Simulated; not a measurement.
# TaSb2: what a guessed cell relaxes into

The task: take a trial cell of TaSb2 to zero force and stress.

Method: DFT PBE, scalar-relativistic, plane waves, PAW.

2 further runs of the same task are left out: 1 that didn't finish, 1 set aside as unsound or not needed.

**1. The starting structure**

The structure is trigonal, space group P-3m1 (No. 164). The conventional cell has a = 4.303 Å, b = 4.303 Å, c = 18.000 Å, α = 90.00°, β = 90.00°, γ = 120.00°. Ta (site symmetry -3m) is surrounded by 6 Sb at 2.98 Å. Sb (site symmetry 3m) has 3 Ta at 2.98 Å as nearest neighbours.

As a file:

```cif
data_structure
_symmetry_space_group_name_H-M 'P-3m1'
_symmetry_Int_Tables_number 164
_cell_length_a 4.3032
_cell_length_b 4.3032
_cell_length_c 18.0000
_cell_angle_alpha 90.000
_cell_angle_beta 90.000
_cell_angle_gamma 120.000
_cell_volume 288.66
loop_
_atom_site_label
_atom_site_type_symbol
_atom_site_symmetry_multiplicity
_atom_site_Wyckoff_symbol
_atom_site_fract_x
_atom_site_fract_y
_atom_site_fract_z
_atom_site_occupancy
Ta1 Ta 1 b 0.00000 0.00000 0.50000 1
Sb1 Sb 2 d 0.33333 0.66667 0.40896 1
```

Recipe of the guess: species swapped into a sheet modelled on a layer of SmSb2, with Ta on the Sm sites. Lengths come from tabulated atomic sizes and are only a guess.

Only a and b are periodic; c spans vacuum, so the box's volume, pressure and space group aren't properties of the sheet.

**2. A first look at the guess**

Input file input.yaml:

```yaml
crystal:
  lattice:
    - [4.30323486, 0.0, 0.0]
    - [-2.15161743, 3.72671146, 0.0]
    - [0.0, 0.0, 18.0]
  atoms:
    - { symbol: Ta, position: [0.0, 0.0, 0.5] }
    - { symbol: Sb, position: [0.33333333, 0.66666667, 0.40895957] }
    - { symbol: Sb, position: [0.66666667, 0.33333333, 0.59104043] }
  periodic: [true, true, false]
basis:
  ecutwfc: 420
kpoints:
  mp_grid: { grid: [6, 6, 1] }
hamiltonian:
  xc: pbe
scf:
  occupations: { method: gaussian, width: 0.1 }
  lower_state_search: "off"
output:
  forces: true
  stress: true
  eigenvalues: true
```

On the command line:

```sh
$ dft run input.yaml --threads 1 --pin off --max-ram 2048MiB --backend cpu --events-out ev --progress --plain --runs-dir out
```

The log of the run, cut to the lines that bear on the results:

```text
Warning: crystal.periodic: the lattice vector that does not repeat stood 0.000° off the slab's normal, 18.000 Å along it as the deck builds it. The run solves the slab on a vector along the normal, 30.355 Å long, with every atom where it was (on the deck's vector they left 14.72 Å outside [...]
Warning: the atoms were moved onto the symmetric positions of the space group found under crystal.symmetry.tolerance 1.0e-5 (fractional; no operation is sought that the atoms, as they stand in a round, miss by more than twice it, and no atom is moved by as much as it), and the run uses [...]
Warning: RAYON_NUM_THREADS=1 ignored (pool sized by the plan → 1); use --threads N
[...]
Pseudopotentials: kind: paw
Pseudopotential: Ta, paw, valence charge 13, recommended cutoff 420 eV (normal), Ta.paw
Pseudopotential: Sb, paw, valence charge 15, recommended cutoff 420 eV (normal), Sb.paw
Functional definition: PBE
[...]
Crystal: 3 atoms, lattice volume = 486.799 Å³
[...]
Symmetry: 12 space group operations
Space group: P-3m1 (ITA 164), of the structure as read, at distance tolerance 7.9e-5 Å
k-points: 7 of 36
[...]
SCF iter   1: F=—  HF=-22899.309487 eV  |F-HF|=—  |Δ(HF+E_count)|=         —  Δρ=1.84e-3  dr2=6.07e-2  ethr=1.77e-3  ⟨swp⟩=12.1  Hψ=1130  notcnv=0
[...]
SCF iter   6: F=-22899.301137 eV  HF=-22899.301137 eV  |F-HF|=9.56e-8  |Δ(HF+E_count)|=   2.60e-6  Δρ=3.59e-6  dr2=9.43e-8  ethr=2.33e-10  ⟨swp⟩=10.1  Hψ=1150  notcnv=0
[...]
SCF converged after 6 iterations
Free energy (F): -22899.301137 eV
[...]
E sigma→0 (E₀):  -22899.293646 eV
Entropy (-TS):   -0.014983 eV (-4.994 meV/atom)
Fermi energy:    -4.672475 eV
[...]
--- Forces (eV/Å), atoms counted from 1 ---
  atom   1  Ta     0.00000000     0.00000000     0.00000000
  atom   2  Sb     0.00000000    -0.00000000     1.29266694
  atom   3  Sb    -0.00000000     0.00000000    -1.29266694
[...]
--- 2D stress c σ (N/m, compression-positive) ---
       -6.688728      -0.000000      -0.000000
        0.000000      -6.688728       0.000000
        0.000000       0.000000       0.000000
  P = ½ c Tr σ = -6.6887 N/m
--- Band table (eV; the first three rows and the last of 7) ---
[... band rows left out ...]
[...]
```

It took 7.2 s on 1 thread of Arm Neoverse V1, shared host; peak memory 0.57 GiB.

From the probe: largest force 1.29 eV/Å, gap on this mesh none (metal). A cheap, loose relaxation comes first.

**3. Rough relaxation on the coarse mesh**

Edit input.yaml of step 2 so:

```diff
@@ -23 +23,6 @@
   eigenvalues: true
+relax:
+  adjacent_minimum: "off"
+  f_tol: 0.04
+  max_steps: 70
+  cell: { stress_2d_tol: 0.16 }
```

On the command line:

```sh
$ dft run input.yaml --threads 1 --pin off --max-ram 2048MiB --backend cpu --events-out ev --progress --plain --runs-dir out
```

The log of the run:

```text
Warning: crystal.periodic: the lattice vector that does not repeat stood 0.000° off the slab's normal, 18.000 Å along it as the deck builds it. The run solves the slab on a vector along the normal, 30.355 Å long, with every atom where it was (on the deck's vector they left 14.72 Å outside them, and the widest stretch free of ions among them is 1.64 Å). A fractional position that the run reports is one of the run's cell, which starts as this one, and not of the deck's: it goes into a deck with that cell's vectors. The slab on that cell runs as it stands in a deck that lists each atom with its symbol and moment, types crystal.periodic and leaves out crystal.checkpoint, crystal.saddle_side, crystal.structure_sha256, crystal.space_group, crystal.setting, crystal.reduce_to_primitive, crystal.supercell, crystal.defects and each atom's wyckoff. Where those keys changed the vectors of the plane, lay the indices of each lattice_plane and lattice_line anew on these rows. Along the normal they count this vector already. An outside_sphere can name other atoms there (type this run's as sites). In the order of the run's atom list the slab is: crystal.lattice: [[4.30323486, 0.0, 0.0], [-2.15161743, 3.72671146, 0.0], [0.0, -0.0, 30.354910959999998]]; position: [0.0, 0.0, 0.29649238674624007]; position: [0.33333333000000004, 0.6666666700000001, 0.24250679798403207]; position: [0.6666666700000001, 0.33333333000000004, 0.350477975508448];
Warning: the atoms were moved onto the symmetric positions of the space group found under crystal.symmetry.tolerance 1.0e-5 (fractional; no operation is sought that the atoms, as they stand in a round, miss by more than twice it, and no atom is moved by as much as it), and the run uses the moved positions. Before a round's move an operation carried an atom to 4.30e-8 Å from where it should land, the largest such distance. Atom 1 (counting from 0) moved farthest, by 2.48e-8 Å; the longest move in fractions of the cell, of whichever atom, is 4.7e-4 of the tolerance, in 1 round. To run the atoms as typed, lower crystal.symmetry.tolerance until the operations that they miss are no longer found, or set crystal.symmetry.detect: false (a key that needs symmetry detection or time reversal refuses this as the deck is read). The cell that the run holds for the slab and the positions used, fractions of it, in the order of the run's atom list, to be typed as slab_cell_height_set says: crystal.lattice: [[4.303235294623085, 0.0, 0.0], [-2.1516176473115425, 3.726711083605405, 0.0], [0.0, 0.0, 30.354910959999998]]; position: [0.0, 0.0, 0.29649238674624007]; position: [0.33333333333333337, 0.6666666666666667, 0.24250679798403207]; position: [0.6666666666666667, 0.33333333333333337, 0.350477975508448]; The lattice was moved too: crystal.lattice misses the space group found at crystal.symmetry.tolerance 1.0e-5 in a digit that the deck types, which is why this is a warning: making the lattice exact moves one of its numbers by a whole unit of that number's last typed decimal, or more. The operation that it misses by the most changes a squared length by the fraction 3.50e-7. The run uses the lattice that is a stretch of the typed one, with no rotation, onto the one that keeps every operation to a double's rounding (on a very oblique basis the stretch itself rounds by more); the deck's lattice vector that moved farthest moved by 4.35e-7 Å. To run the lattice as typed, set crystal.symmetry.tolerance under 3.49e-7, the least fraction by which an operation that the lattice misses changes a squared length (the same key also sets how far an atom may lie from its image, so lowering it can lose operations that the atoms keep only within it), or set crystal.symmetry.detect: false, as for the atoms. crystal.lattice made exact, in Å and degrees: [[4.303235294623085, 0.0, 0.0], [-2.1516176473115425, 3.726711083605405, 0.0], [0.0, 0.0, 30.354910959999998]]. It is of the cell that the run set for the slab: pasted over the deck's crystal.lattice together with the atoms' positions on it (this notice's atoms.positions_frac where the atoms moved, else slab_cell_height_set's deck.positions_frac) it runs the same cell (given as lengths and angles, that cell in the form's own orientation, a rigid turn of the misfit's size from the one run here, for which a checkpoint.post_process_only pass over this run's state can be refused: where this run relaxes nothing, give such a pass this deck's own crystal.lattice, as typed; behind a relaxation, as crystal.lattice, the state's own cell, identity.cell in its checkpoint.json), and a matrix so pasted ends this notice, except on a very skew basis of the lattice, where the rounding of the pasted numbers themselves can read as a misfit: the cell is then moved again, and that move is told again. The lattice as run is in this notice's lattice.as_run_ang field (Run.prep()["deck_notices"] in Python, the deck_notice line of an events file, deck_notices of dft run --dry-run=json, or deck_notices in record.json in the deck's checkpoint.write directory).
Warning: RAYON_NUM_THREADS=1 ignored (pool sized by the plan → 1); use --threads N
crystal.periodic: the lattice vector that does not repeat stood 0.000° off the slab's normal, 18.000 Å along it as the deck builds it. The run solves the slab on a vector along the normal, 30.355 Å long, with every atom where it was (on the deck's vector they left 14.72 Å outside them, and the widest stretch free of ions among them is 1.64 Å). A fractional position that the run reports is one of the run's cell, which starts as this one, and not of the deck's: it goes into a deck with that cell's vectors. The slab on that cell runs as it stands in a deck that lists each atom with its symbol and moment, types crystal.periodic and leaves out crystal.checkpoint, crystal.saddle_side, crystal.structure_sha256, crystal.space_group, crystal.setting, crystal.reduce_to_primitive, crystal.supercell, crystal.defects and each atom's wyckoff. Where those keys changed the vectors of the plane, lay the indices of each lattice_plane and lattice_line anew on these rows. Along the normal they count this vector already. An outside_sphere can name other atoms there (type this run's as sites). In the order of the run's atom list the slab is: crystal.lattice: [[4.30323486, 0.0, 0.0], [-2.15161743, 3.72671146, 0.0], [0.0, -0.0, 30.354910959999998]]; position: [0.0, 0.0, 0.29649238674624007]; position: [0.33333333000000004, 0.6666666700000001, 0.24250679798403207]; position: [0.6666666700000001, 0.33333333000000004, 0.350477975508448];
Engine: dft, aarch64-unknown-linux-gnu
Pseudopotentials: kind: paw
Pseudopotential: Ta, paw, valence charge 13, recommended cutoff 420 eV (normal), Ta.paw
Pseudopotential: Sb, paw, valence charge 15, recommended cutoff 420 eV (normal), Sb.paw
Functional definition: PBE
  parameter kappa = 0.804
  parameter beta = 0.06672455060314922
  exchange = pbe_x(kappa = kappa, mu = beta*pi^2/3)
  correlation = pbe_c(beta = beta)
Crystal: 3 atoms, lattice volume = 486.799 Å³
Basis set: ecut = 420 eV, 9455 PW (Γ), exchange–correlation on 60×60×432 points (8 copies of the dense FFT grid, shifted against one another)
Bands: 26, of which v1, the nominal top of the filled ones, is band 22 counted from 1 (21 counted from 0)
Symmetry: 12 space group operations
Space group: P-3m1 (ITA 164), of the structure as read, at distance tolerance 7.9e-5 Å
k-points: 7 of 36
Non-local potential: Ta, projectors of the file, l = 0: 3, l = 1: 2, l = 2: 2, l = 3: 1
Non-local potential: Sb, projectors of the file, l = 0: 2, l = 1: 2, l = 2: 2, l = 3: 2
PAW form: soft (Blöchl's): semilocal exchange-correlation on the pseudo side does not see the compensation charge
PAW one-centre angular grid: Ta, 590 points (default); XC on 64 Gauss nodes
PAW one-centre angular grid: Sb, 590 points (default); XC on 64 Gauss nodes
Initial density: superposition of atomic densities (neutral atoms: chi_scale 0, normalization atom), corrected by the library's trained network
Initial wavefunctions: pseudopotential atomic-orbital guess
Functional: x = pbe(κ = 0.804, μ = 0.2195149727645171), c = pbe(β = 0.06672455060314922)
SCF iter   1: F=—  HF=-22899.309486 eV  |F-HF|=—  |Δ(HF+E_count)|=         —  Δρ=1.84e-3  dr2=6.07e-2  ethr=1.77e-3  ⟨swp⟩=12.1  Hψ=1130  notcnv=0
preconditioner: auto → LDOS  [insulator: Δε(μ)=0.387 eV  Ē_g=5.048 eV  σ=0.100 eV  W_gap=0.65  n_scr=58 (ndim 8)  ℏωp=6.5 eV  f_vac=0.751  D(μ)=2.86/eV (n_scr^D=8)  ε∞_Penn≈2.7  β→1.0]
SCF iter   2: F=—  HF=-22899.302554 eV  |F-HF|=—  |Δ(HF+E_count)|=   6.93e-3  Δρ=9.93e-4  dr2=1.24e-2  ethr=1.41e-4  ⟨swp⟩=3.1  Hψ=425  notcnv=0  defer=1
SCF iter   3: F=—  HF=-22899.301602 eV  |F-HF|=—  |Δ(HF+E_count)|=   9.53e-4  Δρ=3.80e-4  dr2=1.84e-3  ethr=2.89e-5  ⟨swp⟩=2.6  Hψ=317  notcnv=0  defer=1
SCF iter   4: F=—  HF=-22899.301233 eV  |F-HF|=—  |Δ(HF+E_count)|=   3.69e-4  Δρ=4.99e-5  dr2=1.32e-5  ethr=4.28e-6  ⟨swp⟩=2.9  Hψ=350  notcnv=0  defer=1
SCF iter   5: F=—  HF=-22899.301135 eV  |F-HF|=—  |Δ(HF+E_count)|=   9.79e-5  Δρ=1.23e-5  dr2=1.17e-6  ethr=3.06e-8  ⟨swp⟩=3.4  Hψ=387  notcnv=0  defer=1
iter 6 did not close the SCF: its close was put off until two iterations running show no level that it waits for move by more than its bar (scf_convergence_deferred on its scf_iter line)
SCF iter   6: F=-22899.301137 eV  HF=-22899.301137 eV  |F-HF|=9.58e-8  |Δ(HF+E_count)|=   2.60e-6  Δρ=3.58e-6  dr2=9.40e-8  ethr=2.33e-10  ⟨swp⟩=10.1  Hψ=1150  notcnv=0
SCF iter   7: F=-22899.301137 eV  HF=-22899.301137 eV  |F-HF|=1.94e-8  |Δ(HF+E_count)|=   1.18e-7  Δρ=7.09e-7  dr2=3.48e-9  ethr=2.19e-10  ⟨swp⟩=4.1  Hψ=703  notcnv=0
SCF 1 converged in 7 iterations: F = -22899.301137 eV  dr2 = 3.48e-9
relax step   1: F+E_penalty+E_count = -22899.30113739 eV  Δ(F+E_penalty+E_count) = +0.000e0 eV  max|allowed force component| = 1.293e0 eV/Å  Δτ_max = 0.0000 Å  P = -6.689 N/m  Ω = 486.799 Å³  fix = [c, alpha, beta]  reactions: c -0.000 N/m  (7 SCF iters, dr2 threshold 1.00e-7 eV, accepted)
[... from here on, the SCF cycles and remarks between the steps are left out ...]
relax step   2: F+E_penalty+E_count = -22899.72698031 eV  Δ(F+E_penalty+E_count) = -4.258e-1 eV  max|allowed force component| = 1.434e-1 eV/Å  Δτ_max = 0.1955 Å  P = -2.639 N/m  Ω = 469.230 Å³  energy of the carried Pulay correction = +6.236e-4 eV  fix = [c, alpha, beta]  reactions: c -0.000 N/m  (7 SCF iters, dr2 threshold 3.00e-7 eV, accepted)
relax step   3: F+E_penalty+E_count = -22899.88134118 eV  Δ(F+E_penalty+E_count) = -1.544e-1 eV  max|allowed force component| = 1.919e-1 eV/Å  Δτ_max = 0.0811 Å  P = -1.282 N/m  Ω = 438.168 Å³  energy of the carried Pulay correction = +1.784e-3 eV  fix = [c, alpha, beta]  reactions: c -0.000 N/m  (6 SCF iters, dr2 threshold 3.00e-7 eV, accepted)
relax step   4: F+E_penalty+E_count = -22900.04835110 eV  Δ(F+E_penalty+E_count) = -1.670e-1 eV  max|allowed force component| = 2.338e-1 eV/Å  Δτ_max = 0.1551 Å  P = -0.958 N/m  Ω = 396.675 Å³  energy of the carried Pulay correction = +3.462e-3 eV  fix = [c, alpha, beta]  reactions: c -0.000 N/m  (6 SCF iters, dr2 threshold 3.00e-7 eV, accepted)
relax step   5: F+E_penalty+E_count = -22900.44517782 eV  Δ(F+E_penalty+E_count) = -3.968e-1 eV  max|allowed force component| = 4.187e-1 eV/Å  Δτ_max = 0.1917 Å  P = -3.001 N/m  Ω = 356.836 Å³  energy of the carried Pulay correction = +5.230e-3 eV  fix = [c, alpha, beta]  reactions: c -0.000 N/m  (8 SCF iters, dr2 threshold 3.00e-7 eV, accepted)
relax step   6: F+E_penalty+E_count = -22900.69754138 eV  Δ(F+E_penalty+E_count) = -2.524e-1 eV  max|allowed force component| = 1.151e-2 eV/Å  Δτ_max = 0.1946 Å  P = -4.088 N/m  Ω = 320.448 Å³  energy of the carried Pulay correction = +6.996e-3 eV  fix = [c, alpha, beta]  reactions: c -0.000 N/m  (7 SCF iters, dr2 threshold 3.00e-7 eV, accepted)
relax step   7: F+E_penalty+E_count = -22900.89502896 eV  Δ(F+E_penalty+E_count) = -1.975e-1 eV  max|allowed force component| = 1.173e-1 eV/Å  Δτ_max = 0.1303 Å  P = +0.589 N/m  Ω = 282.701 Å³  energy of the carried Pulay correction = +9.004e-3 eV  fix = [c, alpha, beta]  reactions: c +0.000 N/m  (8 SCF iters, dr2 threshold 3.00e-7 eV, accepted)
relax step   8: F+E_penalty+E_count = -22900.89711768 eV  Δ(F+E_penalty+E_count) = -2.089e-3 eV  max|allowed force component| = 7.641e-3 eV/Å  Δτ_max = 0.0127 Å  P = -0.083 N/m  Ω = 283.809 Å³  energy of the carried Pulay correction = +8.942e-3 eV  fix = [c, alpha, beta]  reactions: c -0.000 N/m  (6 SCF iters, dr2 threshold 3.00e-7 eV, accepted)
relax step   9: F+E_penalty+E_count = -22900.89358787 eV  Δ(F+E_penalty+E_count) = +3.530e-3 eV  max|allowed force component| = 8.131e-3 eV/Å  Δτ_max = 0.0000 Å  P = -0.104 N/m  Ω = 283.809 Å³  fix = [c, alpha, beta]  reactions: c -0.000 N/m  stress off target by 1.04e-1 N/m on what of the cell is left free  SCF on the basis re-selected at this cell (its energy is not comparable with the rows above)  (7 SCF iters)
basis re-selected at this cell: Δ(F+E_penalty+E_count) = +3.530e-3 eV, ΔP = -0.021 N/m vs the last step (what re-selecting the basis moved, of the pressure what is left beyond the Pulay correction that the steps carried, after the strain that the cell walked since its last selection, with what the two solves' SCF thresholds leave and, on support functions, any second-order correction that the steps lacked; it is no measure of the basis error at this ecutwfc). The dense FFT grid was sized anew with the basis: this SCF ran on 24×24×216 points, the steps before it on 30×30×216, so part of this shift can come from that change (see relax.cell in the input reference). This SCF's stress stands 1.04e-1 N/m from its target on what of the cell is left free (relax.cell.stress_2d_tol is 1.60e-1 N/m) and its largest allowed force component is 8.13e-3 eV/Å (relax.f_tol is 4.00e-2 eV/Å): within both
SCF converged after 7 iterations
Free energy (F): -22900.893588 eV
Harris-Foulkes:  -22900.893588 eV  (|F-HF|=4.04e-10)
Internal energy: -22900.876468 eV  (E = F + TS)
E sigma→0 (E₀):  -22900.885028 eV
Entropy (-TS):   -0.017120 eV (-5.707 meV/atom)
Fermi energy:    -4.530787 eV
--- Per-component energies (eV) ---
  E_band       = -1178.758562
  E_kinetic    = 779.800816
  E_local      = -99923.988878  (includes V_loc(G=0)·N_el)
  E_nonlocal   = 738.771698
  E_hartree    = 49362.664919
  E_xc         = -495.275161
  E_vxc        = -396.425704  (∫ρ·V_xc dr)
  E_paw        = -17547.465901  (= ΣΔE_a)
  E_vpaw       = -1102.246879  (= ΣTr[D̂ρ^β])
  E_aug_tail   = 0.000153  (compensation charges beyond the density's cutoff)
  E_ewald      = 44184.615886
  E_smearing   = -0.017120  (= −TS)
  E_closure    = 0.000000  (closes the sum)
  Σ components = -22900.893588   (vs F -22900.893588, Δ=0.00e0)
--- Forces (eV/Å), atoms counted from 1 ---
  atom   1  Ta     0.00000000     0.00000000     0.00000000
  atom   2  Sb     0.00000000    -0.00000000    -0.00813066
  atom   3  Sb    -0.00000000     0.00000000     0.00813066
  max |Σ_I F_I| component: 4.63e-18 eV/Å
--- 2D stress c σ (N/m, compression-positive) ---
       -0.103812       0.000000      -0.000000
        0.000000      -0.103812      -0.000000
       -0.000000      -0.000000      -0.000000
  P = ½ c Tr σ = -0.1038 N/m
--- Band table (eV; the first three rows and the last of 7) ---
  k-point 0: bands = ["-72.6340", "-39.1496", "-38.9854", "-38.9854", "-33.4154", "-33.4154", "-33.4138", "-33.4138", "-33.2655", "-33.2632", "-33.2531", "-33.2531", "-33.2500", "-33.2500", "-16.5596", "-15.8285", "-10.2342", "-7.2093", "-5.8818", "-4.6079", "-4.6079", "-2.9735", "-2.9735", "-0.9158 (-0.9180°)", "-0.6139", "0.6141"]
[... 3 lines left out ...]
  ° read free of the cell's end (the report's vacuum.weakly_bound_levels)
--- Relaxed structure (8 steps of the walk, 8 accepted, 1 SCFs on fresh bases) ---
  F+E_penalty+E_count = -22900.89358787 eV   max|allowed force component| = 8.131e-3 eV/Å   (the final SCF, on the basis selected at the relaxed cell)
  cell:  # Å, volume = 283.8094 Å³
    - [3.2857431427593125, -1.1038076038799417e-66, -1.7046705052277005e-79]
    - [-1.6428715713796562, 2.845537031940084, 3.2039172405210043e-80]
    - [-1.202470184862558e-78, -4.332801251021216e-79, 30.354910959999998]
  atoms:
    - { symbol: Ta, position: [-5.3725730974444565e-34, -1.3278652100949795e-34, 0.2964923867462401] }
    - { symbol: Sb, position: [0.3333333333333334, 0.6666666666666669, 0.22373245833936903] }
    - { symbol: Sb, position: [0.6666666666666667, 0.3333333333333334, 0.36925231515311113] }
```

It took 76 s on 1 thread of Arm Neoverse V1, shared host; peak memory 0.6 GiB.

The steps of the relaxation:

| step | energy from step 1 (eV/cell) | largest force component (eV/Å) | area (Å²) |
| --- | --- | --- | --- |
| 1 | 0.0000 | 1.2927 | 16.037 |
| 2 | -0.4258 | 0.1434 | 15.458 |
| 3 | -0.5802 | 0.1919 | 14.435 |
| 4 | -0.7472 | 0.2338 | 13.068 |
| 5 | -1.1440 | 0.4187 | 11.755 |
| 6 | -1.3964 | 0.0115 | 10.557 |
| 7 | -1.5939 | 0.1173 | 9.313 |
| 8 | -1.5960 | 0.0076 | 9.350 |
| 9 | -1.5925 | 0.0081 | 9.350 |

Step 1 is the start. The plane-wave basis is chosen anew at step 9, where the geometry repeats and the energy can jump. The program itself set the box along c to 30.4 Å, to cut off the images.

|  | before | after |
| --- | --- | --- |
| a (Å) | 4.303 | 3.286 |
| b (Å) | 4.303 | 3.286 |
| γ (°) | 120.0 | 120.0 |
| area (Å²/atom) | 5.35 | 3.12 |
| thickness between outermost nuclei (Å) | 3.28 | 4.42 |
| shortest distance (Å) | 2.976 | 2.911 |
| layer group | p-3m1 (No. 72) | p-3m1 (No. 72) |

[end of part 1 of 3]
